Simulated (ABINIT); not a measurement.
Crystal: TiTeS.

```
Te Ti S
1.0
     3.60350    0.00000    0.00000
    -1.80175    3.12072    0.00000
     0.00000    0.00000    6.52559
Te Ti S
1 1 1
Direct
  0.00000 0.00000 0.74701
  0.33333 0.66667 0.03327
  0.66667 0.33333 0.21972
```

The cell comes from a database or a generator and needn't be the stable form of this composition.

```yaml
Program: ABINIT 10.8.3 (patched build)
Task: relaxation of cell and atoms
Functional: PBEsol
Potentials_or_basis: PseudoDojo NC SR PBEsol v0.4.1 standard
Cutoff: 1143 eV
k_mesh: 7 × 7 × 3
Occupations: fermi-dirac, width 0.05 eV
Spin: no spin polarisation
```

At the start: pressure -2.6 GPa; volume 24.46 Å³/atom.

Where does the relaxation end?

Over 16 steps the energy falls by 13.0 meV/atom and the volume is 22.41 Å³/atom (-8.4 %); space group P3m1 (No. 156, to 0.05 Å).

The path:
```
step  energy change (eV)  largest force (eV/Å)  pressure (GPa)  volume (Å³)
   1              0.0000                0.1854           -2.59        73.38
   2             -0.0096                0.1064           -1.98        72.80
   3             -0.0235                0.2247            0.09        70.92
   4             -0.0245                0.2090            0.05        70.87
   5             -0.0299                0.0726           -0.16        70.24
   6             -0.0301                0.0558           -0.16        70.14
   7             -0.0309                0.0294           -0.11        69.76
   8             -0.0315                0.0886           -0.06        69.49
   9             -0.0324                0.1680            0.03        69.12
  10             -0.0337                0.2312            0.11        68.66
  11             -0.0356                0.2573            0.19        67.95
  12             -0.0373                0.1946            0.18        67.37
  13             -0.0387                0.0624            0.05        67.18
  14             -0.0389                0.0042           -0.01        67.26
  15             -0.0389                0.0021            0.00        67.24
  16             -0.0389                0.0001            0.00        67.23
```

Final structure:
```
Te Ti S
1.0
     3.52652    0.00000    0.00000
    -1.76326    3.05406    0.00000
     0.00000    0.00000    6.24263
Te Ti S
1 1 1
Direct
  0.00000 0.00000 0.73257
  0.33333 0.66667 0.03429
  0.66667 0.33333 0.23314
```

Caveat: this functional lacks dispersion, which binds the layers, so the pressure and a relaxed spacing across them are unreliable.

Time and hardware: the PBEsol cell relaxation behind this (3 atoms in its input) took 9.2 min of wall time on 4 MPI ranks of Intel Xeon 6975P-C (Granite Rapids). Command: `mpirun --bind-to none -np 4 abinit run.abi > log 2>&1`. The host was shared with other jobs.
